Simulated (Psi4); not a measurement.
# doublet [SF6]+ at 3 levels

Aim: a comparison of 3 runs (U-wB97M-V/6-31G*, U-wB97X/6-31G*, UB2PLYP/6-31G*) of doublet [SF6]+. 

The calculation is run with Psi4 1.11.

**What is known from experiment.**

The fluorine K-edge absorption of SF₆ gas was measured by photoion yield, with the photon energy calibrated against the Kγ line of helium-like oxygen. The first resonance, a₁g, lies at 688.448 ± 0.06 eV [1]. Earlier measurements tabulated with it fall within about 0.6 eV on either side [1]. Further peaks follow at 692.082, 694.217 and 696.296 eV, each ± 0.06 eV [1], and a t₂g resonance at 699.446 eV [3]. The middle three are blends, so each maximum is better compared with a simulated band than with a single transition. The accompanying TDDFT spectrum was shifted to match the first resonance [3], and therefore does not test its absolute energy.

For F 1s ionisation, an earlier XPS value of 694.6 eV is quoted beside an edge energy about 2.4 eV higher from the calibrated work [1]. The XPS value is the closer to the usual figure of about 695 eV. If it holds, the 696.296 eV peak lies above the threshold.

Hard X-ray photoelectron spectra of the gas show states with two 1s holes and one electron promoted to an empty valence orbital. Relative to the neutral ground state, the fluorine peaks lie near 1478.5 and 1485.0 eV, and the sulphur peak near 5168.5 eV with a shoulder near 5171.0 eV, all ± 0.7 eV [4]. Relativity raises the sulphur energies appreciably, so a calculation must include it.

Potassium-ion energy loss in K + SF₆ collisions gives vertical electron affinities of −2.77 ± 0.14 and −6.33 ± 0.10 eV from fitted peaks [2]. The second is related to a dissociative attachment resonance near 5.4 eV that yields F⁻, a mismatch of 0.9 eV being considered acceptable [2].

A weak feature at lower energy loss gives 0.95 ± 0.11 eV, attributed to intact SF₆⁻ and found to agree with earlier adiabatic affinities [2]. Its reading as a vertical affinity is doubtful, because the S–F bonds lengthen markedly on attachment. An earlier adiabatic value of 0.32 ± 0.15 eV at 0 K, also quoted there [2], is far below the usual value of about 1.0 eV.

Sources

[1] "A new benchmark of soft X-ray transition energies of Ne, CO2, and SF6: paving a pathway towards ppm accuracy" (2022, doi:10.1140/epjd/s10053-022-00355-0)
[2] "SF6 Negative Ion Formation in Charge Transfer Experiments" (2024, doi:10.3390/molecules29174118)
[3] "A new benchmark of soft X-ray transition energies of Ne, CO$_2$, and SF$_6$: paving a pathway towards ppm accuracy" (2022, arXiv:2203.03725)
[4] "Cationic double K-hole pre-edge states of CS2 and SF6" (2017, doi:10.1038/s41598-017-13607-6)

This is context; the session makes no direct comparison.

## 1. The structure to begin with

The species is [SF6]+ (7 atoms), meant as a doublet with charge +1. As SMILES of the parent species, `FS(F)(F)(F)(F)F`. The coordinates come from a PBE0-D4/def2-TZVP relaxation. That shape belongs to the parent species and isn't relaxed for this state.

Bond lengths: F1–S2 1.565 Å, S2–F3 1.565 Å, S2–F4 1.565 Å, S2–F5 1.565 Å, S2–F6 1.565 Å, S2–F7 1.565 Å. Some angles: F1–S2–F3 90.0°, F1–S2–F4 90.0°, F1–S2–F5 180.0°, F1–S2–F6 90.0°, F1–S2–F7 90.0°, F3–S2–F4 180.0°, F3–S2–F5 90.0°, F3–S2–F6 90.0°, F3–S2–F7 90.0°, F4–S2–F5 90.0°.

## 2. A single-point energy at U-wB97M-V/6-31G(d) (spherical functions) (run 1)

The input, f6s.py:

```python
import psi4

psi4.set_memory('2200 MB')
psi4.set_num_threads(1)
psi4.core.set_output_file('f6s.out', False)

molecule = psi4.geometry("""
1 2
F     -0.566040    -1.308390     0.646140
S      0.000000     0.000000     0.000000
F      1.164640     0.012530     1.045590
F     -1.164600    -0.012550    -1.045640
F      0.565990     1.308430    -0.646120
F     -0.879260     0.858880     0.969040
F      0.879260    -0.858900    -0.969010
symmetry c1
no_reorient
no_com
""")

options = {'reference': 'uks', 'puream': True, 'e_convergence': 1e-09, 'd_convergence': 1e-08, 'scf_type': 'pk', 'dft_radial_points': 99, 'dft_spherical_points': 590, 'maxiter': 100}
psi4.set_options(options)

result = psi4.energy('wb97m-v/6-31G*')
print(f'total energy {result:.8f} hartree = {result * 27.211386:.5f} eV')
```

Launch:

```sh
python f6s.py
```

f6s.out:

```text
[...]
  Running in c1 symmetry.
[...]
  Nuclear repulsion =  565.564093798421709
[...]
  Multiplicity = 2
[...]
  Nalpha       = 35
  Nbeta        = 34
[...]
    Number of basis functions: 102
[...]
   @UKS iter   1:  -996.12029361794919    1.21998e+00   8.09606e-03 ADIIS/DIIS
[...]
   @UKS iter  28:  -996.40056564990482   -2.20552e-11   5.38709e-09 DIIS
[...]
   @S^2 Observed:                7.531238500E-01
[...]
    Orbital Energies [Eh]
    ---------------------
    Alpha Occupied:
       1A    -89.935189     2A    -25.288767     3A    -25.288764
       4A    -25.288757     5A    -25.288755     6A    -25.288721
       7A    -25.288716     8A     -8.798724     9A     -6.710866
      10A     -6.710865    11A     -6.710846    12A     -1.838141
      13A     -1.713528    14A     -1.713524    15A     -1.713336
      16A     -1.661693    17A     -1.661687    18A     -1.222564
      19A     -1.068595    20A     -1.068593    21A     -1.066740
      22A     -0.969392    23A     -0.969385    24A     -0.959779
      25A     -0.912877    26A     -0.912871    27A     -0.878073
      28A     -0.875715    29A     -0.875710    30A     -0.863888
      31A     -0.863883    32A     -0.863779    33A     -0.837105
      34A     -0.825576    35A     -0.825572
[...]
  @UKS Final Energy:  -996.40056564990482
   => Energetics <=
    Nuclear Repulsion Energy =            565.5640937984217089
    One-Electron Energy =               -2488.2952075513539967
    Two-Electron Energy =                 992.0682545732661310
    DFT Exchange-Correlation Energy =     -66.0179123667003296
    Empirical Dispersion Energy =           0.0000000000000000
    VV10 Nonlocal Energy =                  0.2802058964616356
    Total Energy =                       -996.4005656499048200
  UHF NO Occupations:
  HONO-2 :   33  A 1.9995542
  HONO-1 :   34  A 1.9995541
[...]
 Multipole Moments:
 ------------------------------------------------------------------------------------
     Multipole            Electronic (a.u.)      Nuclear  (a.u.)        Total (a.u.)
 ------------------------------------------------------------------------------------
 L = 1.  Multiply by 2.5417464519 to convert [e a0] to [Debye]
 Dipole X            :          0.0001654           -0.0001701           -0.0000047
 Dipole Y            :         -0.0000014            0.0000000           -0.0000014
 Dipole Z            :          0.0000004            0.0000000            0.0000004
 Magnitude           :                                                    0.0000049
[...]
```

Standard output:

```text
total energy -996.40056565 hartree = -27113.44040 eV
```

Wall time 4 min (1 thread of Intel Xeon Platinum 8488C (Sapphire Rapids), shared host); peak memory 1.2 GiB.

## 3. Energy and forces at U-wB97X/6-31G(d) (spherical functions) (run 2)

The input, job.in:

```
memory 2200 mb

molecule {
  1 2
  F     -0.566040    -1.308390     0.646140
  S      0.000000     0.000000     0.000000
  F      1.164640     0.012530     1.045590
  F     -1.164600    -0.012550    -1.045640
  F      0.565990     1.308430    -0.646120
  F     -0.879260     0.858880     0.969040
  F      0.879260    -0.858900    -0.969010
  symmetry c1
  no_reorient
  no_com
}

set basis 6-31G*
set reference uks
set puream true
set e_convergence 1e-09
set d_convergence 1e-08
set scf_type pk
set dft_radial_points 99
set dft_spherical_points 590
set maxiter 100

e_tot = gradient('wb97x')
print_variables()
```

Launch:

```sh
psi4 job.in job.out -n 1
```

job.out:

```text
[...]
  Running in c1 symmetry.
[...]
  Nuclear repulsion =  565.564093798421709
[...]
  Multiplicity = 2
[...]
  Nalpha       = 35
  Nbeta        = 34
[...]
    Number of basis functions: 102
[...]
   @UKS iter   1:  -996.11799321457636    1.26160e+00   8.37931e-03 DIIS/ADIIS
[...]
   @UKS iter  37:  -996.41387490614511    1.12550e-11   5.52568e-09 DIIS
[...]
   @S^2 Observed:                7.548154966E-01
[...]
  @UKS Final Energy:  -996.41387490614511
   => Energetics <=
    Nuclear Repulsion Energy =            565.5640937984217089
    One-Electron Energy =               -2488.6035407540043707
    Two-Electron Energy =                 991.8280062549411014
    DFT Exchange-Correlation Energy =     -65.2024342055034936
    Empirical Dispersion Energy =           0.0000000000000000
    VV10 Nonlocal Energy =                  0.0000000000000000
    Total Energy =                       -996.4138749061451108
  UHF NO Occupations:
  HONO-2 :   33  A 1.9992113
  HONO-1 :   34  A 1.9992112
[...]
 Multipole Moments:
 ------------------------------------------------------------------------------------
     Multipole            Electronic (a.u.)      Nuclear  (a.u.)        Total (a.u.)
 ------------------------------------------------------------------------------------
 L = 1.  Multiply by 2.5417464519 to convert [e a0] to [Debye]
 Dipole X            :          0.0002391           -0.0001701            0.0000690
 Dipole Y            :         -0.0000546            0.0000000           -0.0000546
 Dipole Z            :         -0.0000399            0.0000000           -0.0000399
 Magnitude           :                                                    0.0000966
[...]
  -Total Gradient:
     Atom            X                  Y                   Z
    ------   -----------------  -----------------  -----------------
       1       -0.001365333263    -0.003125161489     0.001592844843
       2        0.000015684816    -0.000013998823    -0.000007547117
       3       -0.018328939079    -0.000202448108    -0.016432971231
       4        0.018327576276     0.000204467775     0.016430098652
       5        0.001358122529     0.003136856311    -0.001590996616
       6        0.013799341537    -0.013438019609    -0.015225399054
       7       -0.013806493094     0.013438371348     0.015234036798
[...]
```

Run time: 81 s. Hardware: 1 thread of Intel Xeon Platinum 8488C (Sapphire Rapids), shared host; peak memory 1 GiB.

## 4. A single-point energy at UB2PLYP/6-31G(d) (density fitting for correlation, spherical functions) (run 3)

The input, calc.inp:

```
memory 2200 MB

molecule mol {
  1 2
  F
  S 1 R2
  F 2 R3 1 A3
  F 2 R4 1 A4 3 D4
  F 2 R5 3 A5 1 D5
  F 2 R6 1 A6 4 D6
  F 2 R7 1 A7 6 D7

  R2 = 1.565178
  R3 = 1.565184
  A3 = 90.00069
  R4 = 1.565188
  A4 = 89.99998
  D4 = 179.99764
  R5 = 1.565185
  A5 = 90.00017
  D5 = 179.99772
  R6 = 1.565187
  A6 = 89.99809
  D6 = 90.0014
  R7 = 1.56518
  A7 = 90.00085
  D7 = 179.99927
  symmetry c1
}

set {
  reference            uks
  puream               true
  e_convergence        1e-09
  d_convergence        1e-08
  scf_type             pk
  dft_radial_points    99
  dft_spherical_points 590
  num_frozen_docc      11
  maxiter              100
}

result = energy("b2plyp/6-31G*")
```

Launch:

```sh
psi4 calc.inp calc.out -n 1
```

calc.out:

```text
[...]
  Running in c1 symmetry.
[...]
  Nuclear repulsion =  565.564144245672878
[...]
  Multiplicity = 2
[...]
  Nalpha       = 35
  Nbeta        = 34
[...]
    Number of basis functions: 102
[...]
   @UKS iter   1:  -995.28980014930198    1.17745e+00   7.69272e-03 DIIS/ADIIS
[...]
   @UKS iter  33:  -995.53476006118262    1.12550e-11   5.31035e-09 DIIS
[...]
   @S^2 Observed:                7.573532520E-01
[...]
    Orbital Energies [Eh]
    ---------------------
    Alpha Occupied:
       1A    -90.938954     2A    -25.752709     3A    -25.752696
       4A    -25.752684     5A    -25.752681     6A    -25.752659
       7A    -25.752646     8A     -9.071510     9A     -6.922740
      10A     -6.922716    11A     -6.922716    12A     -1.887399
      13A     -1.760863    14A     -1.760849    15A     -1.760703
      16A     -1.708554    17A     -1.708540    18A     -1.220991
      19A     -1.061945    20A     -1.061939    21A     -1.059371
      22A     -0.970832    23A     -0.970820    24A     -0.957704
      25A     -0.898580    26A     -0.898567    27A     -0.882901
      28A     -0.876313    29A     -0.876302    30A     -0.861625
      31A     -0.861611    32A     -0.858315    33A     -0.841796
      34A     -0.825868    35A     -0.825858
[...]
  @UKS Final Energy:  -995.53476006118262
   => Energetics <=
    Nuclear Repulsion Energy =            565.5641442456728782
    One-Electron Energy =               -2488.1119636598446050
    Two-Electron Energy =                 969.1471715875605923
    DFT Exchange-Correlation Energy =     -42.1341122345714325
    Empirical Dispersion Energy =           0.0000000000000000
    VV10 Nonlocal Energy =                  0.0000000000000000
    Total Energy =                       -995.5347600611826238
  UHF NO Occupations:
  HONO-2 :   33  A 1.9990475
  HONO-1 :   34  A 1.9990473
[...]
 Multipole Moments:
 ------------------------------------------------------------------------------------
     Multipole            Electronic (a.u.)      Nuclear  (a.u.)        Total (a.u.)
 ------------------------------------------------------------------------------------
 L = 1.  Multiply by 2.5417464519 to convert [e a0] to [Debye]
 Dipole X            :         -0.0000314            0.0000010           -0.0000304
 Dipole Y            :          0.0000294           -0.0000016            0.0000278
 Dipole Z            :          0.0000054            0.0000008            0.0000062
 Magnitude           :                                                    0.0000417
[...]
```

It took 50 s on 1 thread of Intel Xeon Platinum 8488C (Sapphire Rapids), shared host; peak memory 0.92 GiB.

## 5. All runs side by side

```tsv
run	level	task	frozen core orbitals	energy (Eh)	HOMO energy (eV)	LUMO energy (eV)	⟨S²⟩	wall time
1	U-wB97M-V/6-31G* (spherical functions)	energy	0	-996.400566	-21.98	-15.61	0.753	4 min
2	U-wB97X/6-31G* (spherical functions)	gradient	0	-996.413875	-21.85	-15.80	0.755	81 s
3	UB2PLYP/6-31G* (density fitting for correlation, spherical functions)	energy	11	-995.963327	-21.56	-17.23	0.757	50 s
```

## 6. Summary of results

| quantity | value |
| --- | --- |
| run 3: total energy | -995.96333 Eh |
| run 3: HOMO energy (SCF part's orbitals) (highest over α and β) | -21.56 eV |
| run 3: LUMO energy (SCF part's orbitals) (lowest over α and β) | -17.23 eV |
| run 3: ⟨S²⟩ | 0.757 |

**Reading.** Totals of different functionals can't be ranked against each other. All runs together took 6.2 min, the longest 4 min.
